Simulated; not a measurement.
# YbPb5: properties of a relaxed candidate, part 2 of 4

This session takes a relaxed cell of YbPb5 and sets out to see whether it has a gap, which orbitals make up the states near it and how charge is shared, repeat the electronic structure at other levels of theory and measure the bulk modulus from energies at several volumes.

DFT PBE, scalar-relativistic, plane waves, PAW. Earlier steps stand in the parts before.

### Step 3. Level of theory: r2SCAN

Input file input.yaml:

```yaml
crystal:
  lattice:
    - [3.6528910219, 0.0, 0.0]
    - [0.0, 3.6528910219, 0.0]
    - [0.0, 0.0, 14.1121737235]
  atoms:
    - { symbol: Yb, position: [0.5, 0.5, 0.0] }
    - { symbol: Pb, position: [0.5, 0.5, 0.3268584849] }
    - { symbol: Pb, position: [0.5, 0.5, 0.6731415151] }
    - { symbol: Pb, position: [0.0, 0.0, 0.1594215022] }
    - { symbol: Pb, position: [0.0, 0.0, 0.8405784978] }
    - { symbol: Pb, position: [0.0, 0.0, 0.5] }
basis:
  ecutwfc: 500
kpoints:
  mp_grid: { grid: [10, 10, 4] }
  band_path:
    path:
      - [[0.0, 0.0, 0.0], [0.0, 0.5, 0.0], [0.5, 0.5, 0.0], [0.0, 0.0, 0.0], [0.0, 0.0, 0.5], [0.0, 0.5, 0.5], [0.5, 0.5, 0.5], [0.0, 0.0, 0.5]]
      - [[0.0, 0.5, 0.0], [0.0, 0.5, 0.5]]
      - [[0.5, 0.5, 0.0], [0.5, 0.5, 0.5]]
    npoints: 14
hamiltonian:
  xc: r2scan
scf:
  occupations: { method: gaussian, width: 0.1 }
  n_extra_bands: 15
output:
  forces: true
  stress: true
  eigenvalues: true
  populations: true
  dos: { projected: true, de: 0.02, nscf_kmesh: { grid: [12, 12, 5] } }
  bader: true
  write_density: true
  write_potential: true
  elf: true
  volumetric_format: npy
```

Run with:

```sh
$ dft run input.yaml --threads 1 --pin off --max-ram 2560MiB --backend cpu --events-out ev --progress --plain --runs-dir out
```

Output:

```text
Warning: RAYON_NUM_THREADS=1 ignored (pool sized by the plan → 1); use --threads N
Yb: projections on atomic orbitals take those of the free atom [Kr 4d10] 4f14 5s2 5p6 5d0 6s2, of charge +0.00 (hamiltonian.pseudopotentials.projection_atoms); the dataset's partial waves leave at most 1.5e-4 of an orbital's norm unspanned inside its sphere
scf.n_extra_bands = 15 over 47 filled bands (N_el = 94.0): the run solves 62 bands
Engine: dft, aarch64-unknown-linux-gnu
Pseudopotentials: kind: paw
Pseudopotential: Yb, paw, valence charge 24, recommended cutoff 500 eV (meta_gga), Yb.paw
Pseudopotential: Pb, paw, valence charge 14, recommended cutoff 500 eV (meta_gga), Pb.paw
Functional definition: r2SCAN
  parameter k0 = 0.174
  parameter k1 = 0.065
  parameter a1 = 4.9479
  exchange = r2scan_x(k0 = k0, k1 = k1, a1 = a1)
  correlation = r2scan_c
Crystal: 6 atoms, lattice volume = 188.307 Å³
Basis set: ecut = 500 eV, 4811 PW (Γ), exchange–correlation on 108×108×432 points (64 copies of the dense FFT grid, shifted against one another)
Bands: 62, of which v1, the nominal top of the filled ones, is band 47 counted from 1 (46 counted from 0)
Symmetry: 16 space group operations
Space group: P4/mmm (ITA 123), of the structure as read, at distance tolerance 5.7e-5 Å
k-points: 63 of 400
Non-local potential: Yb, projectors of the file, l = 0: 3, l = 1: 2, l = 2: 2, l = 3: 3
Non-local potential: Pb, projectors of the file, l = 0: 2, l = 1: 2, l = 2: 2, l = 3: 2
PAW form: soft (Blöchl's): semilocal exchange-correlation on the pseudo side does not see the compensation charge
PAW frozen core: Yb, regenerated for the run's functional (the file was generated under x = pbe(κ = 0.804, μ = 0.2195149727645171), c = pbe(β = 0.06672455060314922))
PAW frozen core: Pb, regenerated for the run's functional (the file was generated under x = pbe(κ = 0.804, μ = 0.2195149727645171), c = pbe(β = 0.06672455060314922))
PAW one-centre angular grid: Yb, 2702 points (default); XC on 160 Gauss nodes
PAW one-centre angular grid: Pb, 590 points (default); XC on 160 Gauss nodes
Initial density: superposition of atomic densities (neutral atoms: chi_scale 0, normalization atom), corrected by the library's trained network
Initial wavefunctions: pseudopotential atomic-orbital guess
Functional: x = r2scan, c = r2scan; τ floored in thin density (d = 2e-4 eV/Å³)
SCF iter   1: F=—  HF=-73411.069918 eV  |F-HF|=—  |Δ(HF+E_count)|=         —  Δρ=1.69e-2  dr2=5.85e-1  dr2_τ=8.31e-3  ethr=1.77e-3  ⟨swp⟩=8.4  Hψ=18663  notcnv=0  defer=91
preconditioner: auto → Kerker (q_TF=auto, 2.430 Å⁻¹)  [metal: Δε(μ)=0.011 eV  Ē_g=16.252 eV  σ=0.100 eV  W_gap=0.06  n_scr=38 (ndim 8)  ℏωp=26.0 eV  f_vac=0.000  D(μ)=2.48/eV (n_scr^D=6)]
SCF iter   2: F=—  HF=-73413.866948 eV  |F-HF|=—  |Δ(HF+E_count)|=    2.80e0  Δρ=2.99e-1  dr2=2.33e2  dr2_τ=3.83e-2  ethr=6.22e-4  ⟨swp⟩=6.1  Hψ=10016  notcnv=0  defer=464  recentre
SCF iter   3: F=—  HF=-73411.099637 eV  |F-HF|=—  |Δ(HF+E_count)|=    2.77e0  Δρ=1.67e-2  dr2=5.37e-1  dr2_τ=8.53e-3  ethr=6.22e-4  ⟨swp⟩=3.1  Hψ=9136  notcnv=0  defer=321
SCF iter   4: F=—  HF=-73411.060801 eV  |F-HF|=—  |Δ(HF+E_count)|=   3.88e-2  Δρ=1.27e-2  dr2=3.43e-1  dr2_τ=2.07e-3  ethr=5.71e-4  ⟨swp⟩=2.0  Hψ=5201  notcnv=0  defer=332
SCF iter   5: F=—  HF=-73411.023206 eV  |F-HF|=—  |Δ(HF+E_count)|=   3.76e-2  Δρ=3.50e-3  dr2=2.75e-2  dr2_τ=4.00e-4  ethr=3.64e-4  ⟨swp⟩=2.1  Hψ=4344  notcnv=0  defer=332
SCF iter   6: F=—  HF=-73411.019669 eV  |F-HF|=—  |Δ(HF+E_count)|=   3.54e-3  Δρ=1.04e-3  dr2=1.29e-2  dr2_τ=2.59e-4  ethr=2.93e-5  ⟨swp⟩=2.1  Hψ=7049  notcnv=0  defer=471
SCF iter   7: F=—  HF=-73411.021514 eV  |F-HF|=—  |Δ(HF+E_count)|=   1.84e-3  Δρ=3.08e-3  dr2=3.59e-2  dr2_τ=2.97e-5  ethr=1.37e-5  ⟨swp⟩=2.0  Hψ=3880  notcnv=0  defer=471  recentre
SCF iter   8: F=—  HF=-73411.023592 eV  |F-HF|=—  |Δ(HF+E_count)|=   2.08e-3  Δρ=4.62e-3  dr2=5.68e-2  dr2_τ=8.52e-6  ethr=1.37e-5  ⟨swp⟩=1.9  Hψ=3765  notcnv=0  defer=471
SCF iter   9: F=—  HF=-73411.022878 eV  |F-HF|=—  |Δ(HF+E_count)|=   7.13e-4  Δρ=4.08e-3  dr2=4.46e-2  dr2_τ=8.52e-6  ethr=1.37e-5  ⟨swp⟩=1.7  Hψ=3553  notcnv=0  defer=471
SCF iter  10: F=—  HF=-73411.021335 eV  |F-HF|=—  |Δ(HF+E_count)|=   1.54e-3  Δρ=2.58e-3  dr2=2.05e-2  dr2_τ=3.03e-5  ethr=1.37e-5  ⟨swp⟩=1.6  Hψ=3555  notcnv=0  defer=471
SCF iter  11: F=—  HF=-73411.020468 eV  |F-HF|=—  |Δ(HF+E_count)|=   8.67e-4  Δρ=1.29e-3  dr2=6.09e-3  dr2_τ=1.74e-5  ethr=1.37e-5  ⟨swp⟩=1.0  Hψ=3430  notcnv=0  defer=471
SCF iter  12: F=—  HF=-73411.020120 eV  |F-HF|=—  |Δ(HF+E_count)|=   3.48e-4  Δρ=3.06e-4  dr2=1.32e-4  dr2_τ=7.85e-7  ethr=6.48e-6  ⟨swp⟩=1.0  Hψ=3430  notcnv=0  defer=471
SCF iter  13: F=—  HF=-73411.020124 eV  |F-HF|=—  |Δ(HF+E_count)|=   3.81e-6  Δρ=4.86e-4  dr2=6.11e-4  dr2_τ=3.24e-7  ethr=1.40e-7  ⟨swp⟩=2.6  Hψ=6591  notcnv=0  defer=471
SCF iter  14: F=—  HF=-73411.020084 eV  |F-HF|=—  |Δ(HF+E_count)|=   3.96e-5  Δρ=2.55e-5  dr2=2.72e-6  dr2_τ=1.32e-7  ethr=1.40e-7  ⟨swp⟩=2.0  Hψ=3954  notcnv=0  defer=471
SCF iter  15: F=—  HF=-73411.020295 eV  |F-HF|=—  |Δ(HF+E_count)|=   2.10e-4  Δρ=3.49e-5  dr2=3.10e-6  dr2_τ=7.32e-8  ethr=2.89e-9  ⟨swp⟩=2.1  Hψ=6346  notcnv=0  defer=471
SCF iter  16: F=-73411.020295 eV  HF=-73411.020295 eV  |F-HF|=5.43e-8  |Δ(HF+E_count)|=   1.19e-7  Δρ=2.79e-6  dr2=3.56e-8  dr2_τ=4.96e-10  ethr=1.06e-10  ⟨swp⟩=16.6  Hψ=37026  notcnv=0
SCF 1 converged in 16 iterations: F = -73411.020295 eV  dr2 = 3.56e-8
NSCF: frozen V_eff on 129 k-points
NSCF: frozen V_eff on 84 k-points
SCF converged after 16 iterations
Free energy (F): -73411.020295 eV
Harris-Foulkes:  -73411.020295 eV  (|F-HF|=5.43e-8)
Internal energy: -73411.005715 eV  (E = F + TS)
E sigma→0 (E₀):  -73411.013005 eV
Entropy (-TS):   -0.014580 eV (-2.430 meV/atom)
Fermi energy:    10.711193 eV
--- Per-component energies (eV) ---
  E_band       = -244.079142
  E_kinetic    = 1796.334101
  E_local      = -12958.125673  (includes V_loc(G=0)·N_el)
  E_nonlocal   = 2298.836860
  E_hartree    = 5553.795529
  E_xc         = -1198.466694
  E_vxc        = -951.375210  (∫ρ·V_xc dr)
  E_paw        = -59536.845942  (= ΣΔE_a)
  E_vpaw       = -1605.265524  (= ΣTr[D̂ρ^β])
  E_aug_tail   = 0.000099  (compensation charges beyond the density's cutoff)
  E_vtau       = 67.928167  (kinetic-family band-sum trace: ∫τ·v_τ [+ j·A + Jᵃ·Aᵃ] dr)
  E_ewald      = -9372.210712
  E_core_change = 5.676718  (= ΣΔE_core)
  E_smearing   = -0.014580  (= −TS)
  E_closure    = 0.000000  (closes the sum)
  Σ components = -73411.020295   (vs F -73411.020295, Δ=0.00e0)
--- Forces (eV/Å), atoms counted from 1 ---
  atom   1  Yb    -0.00000000    -0.00000000     0.00000000
  atom   2  Pb    -0.00000000     0.00000000     0.01506184
  atom   3  Pb     0.00000000     0.00000000    -0.01506184
  atom   4  Pb    -0.00000000     0.00000000    -0.06379070
  atom   5  Pb    -0.00000000     0.00000000     0.06379070
  atom   6  Pb     0.00000000    -0.00000000     0.00000000
  max |Σ_I F_I| component: 1.39e-17 eV/Å
--- Stress (GPa, compression-positive) ---
       -1.203451       0.000000      -0.000000
        0.000000      -1.203451       0.000000
       -0.000000       0.000000      -1.224458
  P = ⅓ Tr σ = -1.2105 GPa (-12.105 kbar)
--- Band table (eV; the first three rows and the last of 63) ---
  k-point 0: bands = ["-42.5525", "-14.3550", "-14.2439", "-14.2439", "-7.2309", "-7.2127", "-7.1565", "-7.1264", "-7.1021", "-7.1021", "-7.0589", "-7.0589", "-7.0410", "-7.0246", "-7.0110", "-6.9301", "-6.8481", "-6.8379", "-6.8379", "-6.7780", "-6.7769", "-6.6592", "-6.6426", "-6.5876", "-6.5876", "-6.5873", "-6.5873", "-6.5863", "-6.5859", "-1.0257", "-0.3891", "0.3932", "2.0289", "3.0011", "7.6411", "8.3778", "10.3124", "10.3440", "10.3440", "10.3553", "10.3666", "10.3666", "10.3829", "11.8506", "12.1916", "12.4097", "12.4097", "12.4145", "12.5951", "12.5951", "13.8036", "14.1161", "14.1161", "14.6363", "14.6363", "16.2837", "16.5696", "16.7250", "16.9734", "16.9734", "17.2634", "17.5916"]
  k-point 1: bands = ["-42.5525", "-14.3550", "-14.2439", "-14.2439", "-7.2309", "-7.2127", "-7.1564", "-7.1265", "-7.1021", "-7.1021", "-7.0589", "-7.0589", "-7.0410", "-7.0246", "-7.0110", "-6.9300", "-6.8481", "-6.8379", "-6.8379", "-6.7781", "-6.7768", "-6.6591", "-6.6426", "-6.5885", "-6.5885", "-6.5864", "-6.5864", "-6.5863", "-6.5859", "-1.0056", "-0.4670", "0.5332", "1.8072", "3.1925", "7.2002", "9.0412", "10.3124", "10.3441", "10.3441", "10.3490", "10.3667", "10.3667", "10.3829", "11.2556", "11.8506", "12.3102", "12.3102", "12.7910", "12.7910", "13.1045", "13.7598", "13.7598", "13.9702", "15.0616", "15.0616", "15.8912", "16.4786", "16.6029", "16.6029", "16.7250", "17.2321", "17.7051"]
  k-point 2: bands = ["-42.5525", "-14.3550", "-14.2439", "-14.2439", "-7.2309", "-7.2127", "-7.1563", "-7.1266", "-7.1021", "-7.1021", "-7.0589", "-7.0589", "-7.0410", "-7.0246", "-7.0110", "-6.9300", "-6.8481", "-6.8378", "-6.8378", "-6.7781", "-6.7768", "-6.6591", "-6.6427", "-6.5890", "-6.5890", "-6.5863", "-6.5859", "-6.5859", "-6.5858", "-0.9817", "-0.5375", "0.6900", "1.5942", "3.3511", "6.9324", "9.9048", "10.1751", "10.3124", "10.3441", "10.3441", "10.3667", "10.3667", "10.3829", "10.5096", "11.8506", "12.2572", "12.2572", "13.0126", "13.0126", "13.3232", "13.4509", "13.4509", "14.3134", "15.4613", "15.4976", "15.4976", "16.1638", "16.1638", "16.3577", "16.7250", "17.2081", "17.8457"]
  k-point 62: bands = ["-42.5387", "-14.4281", "-14.4281", "-14.3032", "-7.2107", "-7.2107", "-7.1724", "-7.1470", "-7.1362", "-7.1362", "-7.1053", "-7.0336", "-6.9290", "-6.9290", "-6.9290", "-6.8702", "-6.8702", "-6.8267", "-6.7741", "-6.7185", "-6.7073", "-6.6402", "-6.6402", "-6.6268", "-6.6268", "-6.5507", "-6.5322", "-6.4840", "-6.4838", "3.3019", "3.3551", "3.4174", "3.4767", "3.6796", "7.4456", "7.4456", "8.0645", "8.0645", "8.8611", "8.8611", "9.5076", "10.2509", "10.2509", "10.2932", "10.3370", "10.3370", "10.3892", "10.4032", "10.6517", "10.6517", "11.1339", "11.5572", "11.7017", "11.8719", "11.8719", "12.3455", "13.7611", "15.7003", "15.8151", "15.8151", "15.9191", "15.9191"]
--- Löwdin populations: 6 sites ---
  site symbol       q [e]
     0     Yb     23.9938
     1     Pb     13.8626
     2     Pb     13.8626
     3     Pb     14.0353
     4     Pb     14.0353
     5     Pb     14.0048
  spilling = 0.002187 (of n_electrons = 94.000000)
--- Bader charges: 6 sites ---
  site symbol  charge [e]  shift [e]
     0     Yb      1.1753     0.0000
     1     Pb      0.1317     0.0000
     2     Pb      0.1317     0.0000
     3     Pb     -0.6866     0.0000
     4     Pb     -0.6866     0.0000
     5     Pb     -0.0654     0.0000
  estimated error of the sums over rays = 3.9e-4 e
```

It took 5.3 min on 1 thread of Arm Neoverse V1, shared host; peak memory 1.5 GiB.

By site:

```csv
atom,Löwdin electrons,Bader charge (e),Bader volume (Å³)
Yb1,23.99,+1.18,20.5
Pb2,13.86,+0.13,31.1
Pb3,13.86,+0.13,31.1
Pb4,14.04,-0.69,36.2
Pb5,14.04,-0.69,36.2
Pb6,14.00,-0.07,33.0
```

The Löwdin counts miss 0.21 of the 94 electrons, which the atomic orbitals do not span, so they are no charges.

From bands.tsv, the levels nearest the Fermi level at the path's corners, in eV from the Fermi level:

```
point  band 44  band 45  band 46  band 47  band 48  band 49  band 50  band 51
    Γ     1.14     1.48     1.70     1.70     1.70     1.88     1.88     3.09
    X    -0.33    -0.31    -0.30     0.12     1.02     1.09     1.83     2.77
    M    -0.43    -0.38    -0.38    -0.32    -0.31    -0.30    -0.30     0.24
    Γ     1.14     1.48     1.70     1.70     1.70     1.88     1.88     3.09
    Z    -0.20     1.14     1.55     1.55     2.30     2.30     2.61     2.74
    R    -0.33    -0.30    -0.30    -0.28     0.14     1.67     2.47     2.77
    A    -0.42    -0.37    -0.37    -0.32    -0.31    -0.06    -0.06     0.42
    Z    -0.20     1.14     1.55     1.55     2.30     2.30     2.61     2.74
    X    -0.33    -0.31    -0.30     0.12     1.02     1.09     1.83     2.77
    R    -0.33    -0.30    -0.30    -0.28     0.14     1.67     2.47     2.77
    M    -0.43    -0.38    -0.38    -0.32    -0.31    -0.30    -0.30     0.24
    A    -0.42    -0.37    -0.37    -0.32    -0.31    -0.06    -0.06     0.42
```

Counts of states by energy window (eV from the Fermi level), total and by projection:

| from | to | total | Yb 5d | Yb 4f | Pb 6s | Pb 6p |
| --- | --- | --- | --- | --- | --- | --- |
| -8 | -7 | 3.01 | 0.13 | 0.00 | 2.64 | 0.20 |
| -7 | -6 | 0.00 | 0.00 | 0.00 | 0.00 | 0.00 |
| -6 | -5 | 0.00 | 0.00 | 0.00 | 0.00 | 0.00 |
| -5 | -4 | 0.03 | 0.00 | 0.00 | 0.00 | 0.02 |
| -4 | -3 | 1.70 | 0.13 | 0.00 | 0.07 | 1.35 |
| -3 | -2 | 4.15 | 0.31 | 0.02 | 0.26 | 3.37 |
| -2 | -1 | 3.12 | 0.29 | 0.09 | 0.33 | 2.30 |
| -1 | 0 | 16.86 | 0.42 | 13.55 | 0.31 | 2.43 |
| 0 | 1 | 3.56 | 0.62 | 0.28 | 0.24 | 2.26 |
| 1 | 2 | 4.52 | 0.98 | 0.03 | 0.23 | 3.04 |
| 2 | 3 | 4.45 | 1.10 | 0.01 | 0.17 | 2.89 |
| 3 | 4 | 3.97 | 1.04 | 0.01 | 0.13 | 2.49 |
| 4 | 5 | 4.37 | 1.19 | 0.00 | 0.11 | 2.42 |

The solved bands begin to run out at 5.2 eV, so nothing above is shown.

Below -8 eV lie 65 or so more states.

Density in a lattice plane of the grid's cell (edges 3.65 and 14.11 Å, at 0.500 of the third edge), which holds Yb and Pb.

Values in e/Å³, 12 rows by 6 columns:
```
 0.09  0.09  0.13  0.22  0.13  0.09
 0.11  0.09  0.06  0.04  0.06  0.09
 0.07  0.11  0.28  0.48  0.28  0.11
 0.09  0.30  3.05  9.09  3.05  0.30
 0.07  0.09  0.17  0.25  0.17  0.09
 0.10  0.08  0.05  0.04  0.05  0.08
 0.07  0.09  0.17  0.25  0.17  0.09
 0.09  0.30  3.05  9.09  3.05  0.30
 0.07  0.11  0.28  0.48  0.28  0.11
 0.11  0.09  0.06  0.04  0.06  0.09
 0.09  0.09  0.13  0.22  0.13  0.09
 0.07  0.21  6.64 37.34  6.64  0.21
```
Columns run along the first of these edges and rows up along the second, over one cell in 6 and 12 even steps from the bottom left corner. Atoms in the plane (fractional): Yb at (0.50, 0.00), Pb at (0.50, 0.33), Pb at (0.50, 0.67).

ELF in the same plane.

Ten even steps from '0' (0.03) to '9' (0.77):
```
305950
430003
331013
211111
124442
144044
143034
234443
221112
221012
221112
234443
143034
144044
124442
211111
331013
430003
305950
119891
```
Columns run along the first of these edges and rows up along the second, over one cell in 6 and 20 even steps from the bottom left corner. Atoms in the plane (fractional): Yb at (0.50, 0.00), Pb at (0.50, 0.33), Pb at (0.50, 0.67).

Both are smooth fields of the valence electrons: close to the nuclei they are not physical.

### Step 4. The same geometry with PBEsol

Edit input.yaml of step 3 so:

```diff
@@ -13,3 +13,3 @@
 basis:
-  ecutwfc: 500
+  ecutwfc: 420
 kpoints:
@@ -23,3 +23,3 @@
 hamiltonian:
-  xc: r2scan
+  xc: pbesol
 scf:
@@ -34,5 +34 @@
   bader: true
-  write_density: true
-  write_potential: true
-  elf: true
-  volumetric_format: npy
```

Run with:

```sh
$ dft run input.yaml --threads 1 --pin off --max-ram 2560MiB --backend cpu --events-out ev --progress --plain --runs-dir out
```

Output, shortened:

```text
Warning: RAYON_NUM_THREADS=1 ignored (pool sized by the plan → 1); use --threads N
Yb: projections on atomic orbitals take those of the free atom [Kr 4d10] 4f14 5s2 5p6 5d0 6s2, of charge +0.00 (hamiltonian.pseudopotentials.projection_atoms); the dataset's partial waves leave at most 1.5e-4 of an orbital's norm unspanned inside its sphere
scf.n_extra_bands = 15 over 47 filled bands (N_el = 94.0): the run solves 62 bands
[...]
[... 1 set-up line as earlier in the session ...]
[...]
  site symbol       q [e]
     0     Yb     24.0554
     1     Pb     13.8866
     2     Pb     13.8866
     3     Pb     13.9897
     4     Pb     13.9897
     5     Pb     13.9907
  spilling = 0.002141 (of n_electrons = 94.000000)
--- Bader charges: 6 sites ---
  site symbol  charge [e]  shift [e]
     0     Yb      1.0225     0.0000
     1     Pb      0.0947     0.0000
     2     Pb      0.0947     0.0000
     3     Pb     -0.5854     0.0000
     4     Pb     -0.5853     0.0000
     5     Pb     -0.0412     0.0000
  estimated error of the sums over rays = 4.0e-4 e
```

Wall time 2.8 min (1 thread of Arm Neoverse V1, shared host); peak memory 1.1 GiB.

Per atom:

```csv
atom,Löwdin electrons,Bader charge (e),Bader volume (Å³)
Yb1,24.06,+1.02,21.8
Pb2,13.89,+0.09,31.4
Pb3,13.89,+0.09,31.4
Pb4,13.99,-0.59,35.4
Pb5,13.99,-0.59,35.4
Pb6,13.99,-0.04,32.9
```

The Löwdin counts miss 0.20 of the 94 electrons, which the atomic orbitals do not span, so they are no charges.

From bands.tsv, the levels nearest the Fermi level at the path's corners, in eV from the Fermi level:

```
point  band 44  band 45  band 46  band 47  band 48  band 49  band 50  band 51
    Γ     0.93     1.42     1.51     1.65     1.65     1.79     1.79     2.72
    X    -0.33    -0.31    -0.30     0.15     0.84     0.97     1.78     2.57
    M    -0.44    -0.38    -0.38    -0.33    -0.31    -0.30    -0.30     0.10
    Γ     0.93     1.42     1.51     1.65     1.65     1.79     1.79     2.72
    Z    -0.20     0.93     1.49     1.49     2.23     2.23     2.33     2.60
    R    -0.33    -0.30    -0.30    -0.25    -0.02     1.55     2.24     2.57
    A    -0.42    -0.38    -0.38    -0.33    -0.31    -0.03    -0.03     0.31
    Z    -0.20     0.93     1.49     1.49     2.23     2.23     2.33     2.60
    X    -0.33    -0.31    -0.30     0.15     0.84     0.97     1.78     2.57
    R    -0.33    -0.30    -0.30    -0.25    -0.02     1.55     2.24     2.57
    M    -0.44    -0.38    -0.38    -0.33    -0.31    -0.30    -0.30     0.10
    A    -0.42    -0.38    -0.38    -0.33    -0.31    -0.03    -0.03     0.31
```

Counts of states by energy window (eV from the Fermi level), total and by projection:

```
from  to  total  Yb 5d  Yb 4f  Pb 6s  Pb 6p
  -8  -7   4.19   0.21   0.00   3.58   0.34
  -7  -6   0.36   0.01   0.00   0.34   0.01
  -6  -5   0.00   0.00   0.00   0.00   0.00
  -5  -4   0.00   0.00   0.00   0.00   0.00
  -4  -3   1.28   0.11   0.00   0.05   1.01
  -3  -2   4.21   0.31   0.02   0.26   3.39
  -2  -1   3.33   0.30   0.08   0.34   2.48
  -1   0  17.00   0.46  13.55   0.32   2.50
   0   1   3.89   0.76   0.29   0.25   2.41
   1   2   4.85   1.08   0.03   0.25   3.21
   2   3   4.53   1.17   0.01   0.16   2.87
   3   4   4.08   1.03   0.01   0.13   2.52
```

The solved bands begin to run out at 4.9 eV, so nothing above is shown.

A further 64 or so states lie below the table's range.

### Step 5. Changing settings: dispersion d4, occupations.method fermi_dirac, occupations.width 0.2, ecutwfc left out

Input file input.yaml:

```yaml
crystal:
  lattice:
    - [3.6528910219, 0.0, 0.0]
    - [0.0, 3.6528910219, 0.0]
    - [0.0, 0.0, 14.1121737235]
  atoms:
    - { symbol: Yb, position: [0.5, 0.5, 0.0] }
    - { symbol: Pb, position: [0.5, 0.5, 0.3268584849] }
    - { symbol: Pb, position: [0.5, 0.5, 0.6731415151] }
    - { symbol: Pb, position: [0.0, 0.0, 0.1594215022] }
    - { symbol: Pb, position: [0.0, 0.0, 0.8405784978] }
    - { symbol: Pb, position: [0.0, 0.0, 0.5] }
kpoints:
  mp_grid: { grid: [10, 10, 4] }
hamiltonian:
  xc: pbesol
  dispersion: d4
scf:
  occupations: { method: fermi_dirac, width: 0.2 }
output:
  forces: true
  eigenvalues: true
  stress: true
```

Run with:

```sh
$ dft run input.yaml --threads 1 --pin off --max-ram 2560MiB --backend cpu --events-out ev --progress --plain --runs-dir out
```

Output, shortened:

```text
Warning: RAYON_NUM_THREADS=1 ignored (pool sized by the plan → 1); use --threads N
band count auto-derived: 60 (N_el = 94.0; filled up to band 47; 57 by the electrons, moments and atoms)
[...]
[... 3 set-up lines as earlier in the session ...]
Functional definition: PBEsol
[...]
  atom   3  Pb     0.00000000     0.00000000    -0.02285698
  atom   4  Pb     0.00000000     0.00000000     0.00995681
  atom   5  Pb    -0.00000000     0.00000000    -0.00995681
  atom   6  Pb     0.00000000    -0.00000000     0.00000000
[...]
--- Stress (GPa, compression-positive) ---
       -3.495113       0.000000       0.000000
        0.000000      -3.495113       0.000000
        0.000000       0.000000      -3.489732
  P = ⅓ Tr σ = -3.4933 GPa (-34.933 kbar)
--- Band table (eV; the first three rows and the last of 63) ---
[...]
```

Wall time 52 s (1 thread of Arm Neoverse V1, shared host); peak memory 0.72 GiB.

```csv
run,ending,energy change,pressure (GPa),gap (eV),force (eV/Å),cycles,time
step 4,converged,0,-2.6,0.00,0.01,8,2.8 min
variant,converged,-220.4 meV/atom (σ→0) (offset of the dispersion model),-3.5,0.00,0.02,11,52 s
```

Changing the dispersion term and smearing moves the energy by -220.4 meV/atom (σ→0 values), and the pressure goes from -2.6 to -3.5 GPa.

### Step 6. Comparison of the levels of theory

```csv
level,gap (eV),pressure (GPa),CPU time,against the first
PBE,0.00,0.0,2.8 min,× 1
r2SCAN,0.00,-1.2,5.4 min,× 1.9
PBEsol,0.00,-2.6,2.8 min,× 0.99
```

All at the geometry relaxed with the first.

(Continued in part 3 of 4.)
